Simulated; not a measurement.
# Ca: biaxial against axial strain, part 2 of 3

The task, for Ca: strain the cell in the xy plane and along z independently.

DFT r2SCAN, scalar-relativistic, plane waves, PAW. The steps go on from the part before.

**12. At p = -0.050, q = -0.025**

The COD cell was measured well above room temperature, so it is larger than a cold one.

Input file input.yaml:

```yaml
crystal:
  lattice:
    - [-2.128, 2.128, 2.184]
    - [2.128, -2.128, 2.184]
    - [2.128, 2.128, -2.184]
  atoms:
    - { symbol: Ca, position: [0.0, 0.0, 0.0] }
basis:
  ecutwfc: 500
kpoints:
  mp_grid: { grid: [16, 16, 16] }
hamiltonian:
  xc: r2scan
scf:
  occupations: { method: gaussian, width: 0.15 }
output:
  forces: true
  stress: true
  eigenvalues: true
```

Command:

```console
$ dft run input.yaml --threads 1 --pin off --max-ram 2560MiB --backend cpu --events-out ev --progress --plain --runs-dir out
```

Log, shortened:

```text
[...]
SCF converged after 6 iterations
Free energy (F): -1821.646869 eV
[...]
E sigma→0 (E₀):  -1821.638730 eV
Entropy (-TS):   -0.016279 eV (-16.279 meV/atom)
Fermi energy:    5.487788 eV
[...]
--- Forces (eV/Å), atoms counted from 1 ---
  atom   1  Ca     0.00000000     0.00000000     0.00000000
[...]
--- Stress (GPa, compression-positive) ---
        1.754183      -0.000000       0.000000
       -0.000000       1.754183      -0.000000
        0.000000       0.000000       1.842335
  P = ⅓ Tr σ = 1.7836 GPa (17.836 kbar)
--- Band table (eV; the first three rows and the last of 349) ---
  k-point 0: bands = ["-38.1962", "-18.2115", "-18.2115", "-18.2060", "1.0386", "8.2054", "8.2054", "8.3335", "9.3199"]
[...]
```

Wall time 17 s (1 thread of Arm Neoverse V1, shared host); peak memory 0.52 GiB.

**13. Point p = -0.050, q = 0.025**

Changes to input.yaml since step 12:

```diff
@@ -2,5 +2,5 @@
   lattice:
-    - [-2.128, 2.128, 2.184]
-    - [2.128, -2.128, 2.184]
-    - [2.128, 2.128, -2.184]
+    - [-2.128, 2.128, 2.296]
+    - [2.128, -2.128, 2.296]
+    - [2.128, 2.128, -2.296]
   atoms:
```

Command:

```console
$ dft run input.yaml --threads 1 --pin off --max-ram 2560MiB --backend cpu --events-out ev --progress --plain --runs-dir out
```

Log, shortened:

```text
[...]
SCF converged after 6 iterations
Free energy (F): -1821.663891 eV
[...]
E sigma→0 (E₀):  -1821.656632 eV
Entropy (-TS):   -0.014518 eV (-14.518 meV/atom)
Fermi energy:    5.118544 eV
[...]
--- Forces (eV/Å), atoms counted from 1 ---
  atom   1  Ca    -0.00000000    -0.00000000     0.00000000
[...]
--- Stress (GPa, compression-positive) ---
        0.641989      -0.000000      -0.000000
       -0.000000       0.641989      -0.000000
       -0.000000       0.000000       0.860658
  P = ⅓ Tr σ = 0.7149 GPa (7.149 kbar)
--- Band table (eV; the first three rows and the last of 349) ---
  k-point 0: bands = ["-38.6853", "-18.7092", "-18.7092", "-18.6992", "0.7648", "7.7089", "7.7089", "8.0529", "8.6744"]
[...]
```

Run time: 18 s. Hardware: 1 thread of Arm Neoverse V1, shared host; peak memory 0.53 GiB.

**14. p = -0.025, q = -0.050**

Changes to input.yaml since step 13:

```diff
@@ -2,5 +2,5 @@
   lattice:
-    - [-2.128, 2.128, 2.296]
-    - [2.128, -2.128, 2.296]
-    - [2.128, 2.128, -2.296]
+    - [-2.184, 2.184, 2.128]
+    - [2.184, -2.184, 2.128]
+    - [2.184, 2.184, -2.128]
   atoms:
```

Command:

```console
$ dft run input.yaml --threads 1 --pin off --max-ram 2560MiB --backend cpu --events-out ev --progress --plain --runs-dir out
```

Log, shortened:

```text
Warning: RAYON_NUM_THREADS=1 ignored (pool sized by the plan → 1); use --threads N
[...]
[... 3 set-up lines as earlier in the session ...]
[...]
Crystal: 1 atoms, lattice volume = 40.601 Å³
Basis set: ecut = 500 eV, 1023 PW (Γ), exchange–correlation on 120×120×120 points (64 copies of the dense FFT grid, shifted against one another)
[...]
Fermi energy:    5.296473 eV
[...]
--- Forces (eV/Å), atoms counted from 1 ---
  atom   1  Ca     0.00000000    -0.00000000     0.00000000
[...]
--- Stress (GPa, compression-positive) ---
        1.233550       0.000000       0.000000
        0.000000       1.233550      -0.000000
        0.000000      -0.000000       1.219110
  P = ⅓ Tr σ = 1.2287 GPa (12.287 kbar)
--- Band table (eV; the first three rows and the last of 349) ---
  k-point 0: bands = ["-38.4525", "-18.4730", "-18.4680", "-18.4680", "0.8940", "7.9300", "8.0606", "8.0606", "9.0620"]
[...]
```

Wall time 17 s (1 thread of Arm Neoverse V1, shared host); peak memory 0.53 GiB.

**15. p = -0.025, q = 0.000**

Changes to input.yaml since step 14:

```diff
@@ -2,5 +2,5 @@
   lattice:
-    - [-2.184, 2.184, 2.128]
-    - [2.184, -2.184, 2.128]
-    - [2.184, 2.184, -2.128]
+    - [-2.184, 2.184, 2.24]
+    - [2.184, -2.184, 2.24]
+    - [2.184, 2.184, -2.24]
   atoms:
```

Command:

```console
$ dft run input.yaml --threads 1 --pin off --max-ram 2560MiB --backend cpu --events-out ev --progress --plain --runs-dir out
```

Log, shortened:

```text
[...]
SCF converged after 6 iterations
Free energy (F): -1821.666145 eV
[...]
E sigma→0 (E₀):  -1821.658228 eV
Entropy (-TS):   -0.015835 eV (-15.835 meV/atom)
Fermi energy:    4.930428 eV
[...]
--- Forces (eV/Å), atoms counted from 1 ---
  atom   1  Ca     0.00000000    -0.00000000    -0.00000000
[...]
--- Stress (GPa, compression-positive) ---
        0.215696       0.000000       0.000000
        0.000000       0.215696       0.000000
        0.000000       0.000000       0.252850
  P = ⅓ Tr σ = 0.2281 GPa (2.281 kbar)
--- Band table (eV; the first three rows and the last of 349) ---
  k-point 0: bands = ["-38.9455", "-18.9700", "-18.9700", "-18.9666", "0.6234", "7.5356", "7.5356", "7.6524", "8.5775"]
[...]
```

It took 18 s on 1 thread of Arm Neoverse V1, shared host; peak memory 0.53 GiB.

**16. p = -0.025, q = 0.050**

Changes to input.yaml since step 15:

```diff
@@ -2,5 +2,5 @@
   lattice:
-    - [-2.184, 2.184, 2.24]
-    - [2.184, -2.184, 2.24]
-    - [2.184, 2.184, -2.24]
+    - [-2.184, 2.184, 2.352]
+    - [2.184, -2.184, 2.352]
+    - [2.184, 2.184, -2.352]
   atoms:
```

Command:

```console
$ dft run input.yaml --threads 1 --pin off --max-ram 2560MiB --backend cpu --events-out ev --progress --plain --runs-dir out
```

Log, shortened:

```text
Warning: RAYON_NUM_THREADS=1 ignored (pool sized by the plan → 1); use --threads N
[...]
[... 3 set-up lines as earlier in the session ...]
[...]
Crystal: 1 atoms, lattice volume = 44.875 Å³
Basis set: ecut = 500 eV, 1121 PW (Γ), exchange–correlation on 120×120×120 points (64 copies of the dense FFT grid, shifted against one another)
[...]
Fermi energy:    4.597480 eV
[...]
--- Forces (eV/Å), atoms counted from 1 ---
  atom   1  Ca     0.00000000    -0.00000000     0.00000000
[...]
--- Stress (GPa, compression-positive) ---
       -0.668943      -0.000000      -0.000000
       -0.000000      -0.668943       0.000000
       -0.000000       0.000000      -0.539706
  P = ⅓ Tr σ = -0.6259 GPa (-6.259 kbar)
--- Band table (eV; the first three rows and the last of 349) ---
  k-point 0: bands = ["-39.3962", "-19.4264", "-19.4264", "-19.4204", "0.3830", "7.0809", "7.0809", "7.3942", "7.9878"]
[...]
```

Wall time 18 s (1 thread of Arm Neoverse V1, shared host); peak memory 0.54 GiB.

**17. Point p = 0.000, q = -0.025**

Changes to input.yaml since step 16:

```diff
@@ -2,5 +2,5 @@
   lattice:
-    - [-2.184, 2.184, 2.352]
-    - [2.184, -2.184, 2.352]
-    - [2.184, 2.184, -2.352]
+    - [-2.24, 2.24, 2.184]
+    - [2.24, -2.24, 2.184]
+    - [2.24, 2.24, -2.184]
   atoms:
@@ -19 +19,5 @@
   eigenvalues: true
+  write_density: true
+  write_potential: true
+  elf: true
+  volumetric_format: npy
```

Command:

```console
$ dft run input.yaml --threads 1 --pin off --max-ram 2560MiB --backend cpu --events-out ev --progress --plain --runs-dir out
```

Log, shortened:

```text
[...]
SCF converged after 6 iterations
Free energy (F): -1821.666068 eV
[...]
E sigma→0 (E₀):  -1821.658261 eV
Entropy (-TS):   -0.015614 eV (-15.614 meV/atom)
Fermi energy:    4.756376 eV
[...]
--- Forces (eV/Å), atoms counted from 1 ---
  atom   1  Ca    -0.00000000     0.00000000     0.00000000
[...]
--- Stress (GPa, compression-positive) ---
       -0.229015       0.000000       0.000000
        0.000000      -0.229015       0.000000
        0.000000       0.000000      -0.198383
  P = ⅓ Tr σ = -0.2188 GPa (-2.188 kbar)
--- Band table (eV; the first three rows and the last of 349) ---
  k-point 0: bands = ["-39.1824", "-19.2102", "-19.2073", "-19.2073", "0.4968", "7.2834", "7.4024", "7.4024", "8.3398"]
[...]
```

Wall time 22 s (1 thread of Arm Neoverse V1, shared host); peak memory 0.54 GiB.

Axes a, b and c in the maps are those of this run's conventional cell (a, b, c = 4.480, 4.480, 4.368 Å).

Density in a lattice plane of the grid's cell (edges 4.48 and 4.37 Å, at 0.000 of the third edge), which holds Ca.

Ten even steps from '0' (0.05 e/Å³) to '9' (6.84 e/Å³):
```
986310000000000000001368
654210000000000000001245
322100000000000000000122
100000000000000000000000
000000000000000000000000
000000000000000000000000
000000000000000000000000
000000000000000000000000
000000000000000000000000
000000000000000000000000
000000000000000000000000
000000000000000000000000
000000000000000000000000
000000000000000000000000
000000000000000000000000
100000000000000000000000
322100000000000000000122
654210000000000000001245
986310000000000000001368
997420000000000000002479
```
Columns run along the first of these edges and rows up along the second, over one cell in 24 and 20 even steps from the bottom left corner. Atoms in the plane (fractional): Ca at (0.00, 0.00).

ELF in the same plane.

Ten even steps from ' ' (0.05) to '@' (0.86):
```
@@@@@@@@@@++..    ::++**##**++::    ..++@@@@@@@@
@@@@@@@@##--      --++**##**++--      --##@@@@@@
@@@@@@##==..    ..==**######**==..    ..==##@@@@
####++--..      --++**######**++--      ..--++##
::::..        ::==**##########**==::        ..::
          ..::==****##########****==::..        
    ....::--++****##############****++--::....  
----====++******##################******++====--
++++********##########################********++
********##############******##############******
++++********##########################********++
----====++******##################******++====--
    ....::--++****##############****++--::....  
          ..::==****##########****==::..        
::::..        ::==**##########**==::        ..::
####++--..      --++**######**++--      ..--++##
@@@@@@##==..    ..==**######**==..    ..==##@@@@
@@@@@@@@##--      --++**##**++--      --##@@@@@@
@@@@@@@@@@++..    ::++**##**++::    ..++@@@@@@@@
%%%%@@@@@@**..    ::++******++::    ..**@@@@@@%%
```
Columns run along the first of these edges and rows up along the second, over one cell in 24 and 20 even steps from the bottom left corner. Atoms in the plane (fractional): Ca at (0.00, 0.00).

Both are smooth fields of the valence electrons: close to the nuclei they are not physical.

Outside the cores ELF peaks at 0.66 between the atoms, 2.5 Å from Ca.

**18. Point p = 0.000, q = 0.025**

Changes to input.yaml since step 17:

```diff
@@ -2,5 +2,5 @@
   lattice:
-    - [-2.24, 2.24, 2.184]
-    - [2.24, -2.24, 2.184]
-    - [2.24, 2.24, -2.184]
+    - [-2.24, 2.24, 2.296]
+    - [2.24, -2.24, 2.296]
+    - [2.24, 2.24, -2.296]
   atoms:
```

Command:

```console
$ dft run input.yaml --threads 1 --pin off --max-ram 2560MiB --backend cpu --events-out ev --progress --plain --runs-dir out
```

Log, shortened:

```text
[...]
SCF converged after 6 iterations
Free energy (F): -1821.657357 eV
[...]
E sigma→0 (E₀):  -1821.649784 eV
Entropy (-TS):   -0.015145 eV (-15.145 meV/atom)
Fermi energy:    4.423765 eV
[...]
--- Forces (eV/Å), atoms counted from 1 ---
  atom   1  Ca    -0.00000000     0.00000000     0.00000000
[...]
--- Stress (GPa, compression-positive) ---
       -1.008170       0.000000       0.000000
        0.000000      -1.008170      -0.000000
        0.000000       0.000000      -1.004933
  P = ⅓ Tr σ = -1.0071 GPa (-10.071 kbar)
--- Band table (eV; the first three rows and the last of 349) ---
  k-point 0: bands = ["-39.6387", "-19.6690", "-19.6690", "-19.6672", "0.2590", "6.9206", "6.9206", "7.0269", "7.8921"]
[...]
```

Wall time 23 s (1 thread of Arm Neoverse V1, shared host); peak memory 0.54 GiB.

The maps below are laid out on this run's own conventional cell (a, b, c = 4.480, 4.480, 4.592 Å).

Density in a lattice plane of the grid's cell (edges 4.48 and 4.59 Å, at 0.000 of the third edge), which holds Ca.

Ten even steps from ' ' (0.05 e/Å³) to '@' (6.84 e/Å³):
```
@@%%**--..                              ..--**%%
**++==::..                              ..::==++
::::..                                      ..::
                                                
                                                
                                                
                                                
                                                
                                                
                                                
                                                
                                                
                                                
                                                
                                                
                                                
::::..                                      ..::
**++==::..                              ..::==++
@@%%**--..                              ..--**%%
@@@@##==::                              ::==##@@
```
Columns run along the first of these edges and rows up along the second, over one cell in 24 and 20 even steps from the bottom left corner. Atoms in the plane (fractional): Ca at (0.00, 0.00).

ELF in the same plane.

Ten even steps from ' ' (0.05) to '@' (0.86):
```
@@@@@@@@%%++..    ::==******++::    ..++%%@@@@@@
@@@@@@@@##--    ..--++******++--..    --##@@@@@@
@@@@%%##==..    ..==++**##**++==..    ..==##%%@@
****==::      ..--++****##****++--..      ::==**
..          ..::==****######****==::..          
          ::--++****##########****++--::        
......::--==++******##########******++==--::....
====++++++******####**********####******++++====
**********########************##########********
##################**************################
**********##########************########********
======++++******####**********####******++++++==
......::--==++******##########******++==--::....
          ::--++****##########****++--::        
..          ..::==****######****==::..          
****==::      ..--++****##****++--..      ::==**
@@@@%%##==..    ..==++**##**++==..    ..==##%%@@
@@@@@@@@##--    ..--++******++--..    --##@@@@@@
@@@@@@@@%%++..    ::++******==::    ..++%%@@@@@@
%%%%@@@@@@**::    ::==******==::    ::**@@@@@@%%
```
Columns run along the first of these edges and rows up along the second, over one cell in 24 and 20 even steps from the bottom left corner. Atoms in the plane (fractional): Ca at (0.00, 0.00).

Both are smooth fields of the valence electrons: close to the nuclei they are not physical.

Maxima of ELF outside the ion cores: 0.64 between the atoms, 2.5 Å from Ca.

**19. Point p = 0.025, q = -0.050**

Input file input.yaml:

```yaml
crystal:
  lattice:
    - [-2.296, 2.296, 2.128]
    - [2.296, -2.296, 2.128]
    - [2.296, 2.296, -2.128]
  atoms:
    - { symbol: Ca, position: [0.0, 0.0, 0.0] }
basis:
  ecutwfc: 500
kpoints:
  mp_grid: { grid: [16, 16, 16] }
hamiltonian:
  xc: r2scan
scf:
  occupations: { method: gaussian, width: 0.15 }
output:
  forces: true
  stress: true
  eigenvalues: true
```

Command:

```console
$ dft run input.yaml --threads 1 --pin off --max-ram 2560MiB --backend cpu --events-out ev --progress --plain --runs-dir out
```

Log, shortened:

```text
[...]
SCF converged after 6 iterations
Free energy (F): -1821.661976 eV
[...]
E sigma→0 (E₀):  -1821.654652 eV
Entropy (-TS):   -0.014648 eV (-14.648 meV/atom)
Fermi energy:    4.602121 eV
[...]
--- Forces (eV/Å), atoms counted from 1 ---
  atom   1  Ca    -0.00000000    -0.00000000    -0.00000000
[...]
--- Stress (GPa, compression-positive) ---
       -0.723264      -0.000000       0.000000
       -0.000000      -0.723264       0.000000
        0.000000      -0.000000      -0.422468
  P = ⅓ Tr σ = -0.6230 GPa (-6.230 kbar)
--- Band table (eV; the first three rows and the last of 349) ---
  k-point 0: bands = ["-39.3953", "-19.4283", "-19.4211", "-19.4211", "0.3833", "6.9446", "7.3071", "7.3071", "7.9602"]
[...]
```

Run time: 17 s. Hardware: 1 thread of Arm Neoverse V1, shared host; peak memory 0.54 GiB.

[end of part 2 of 3]
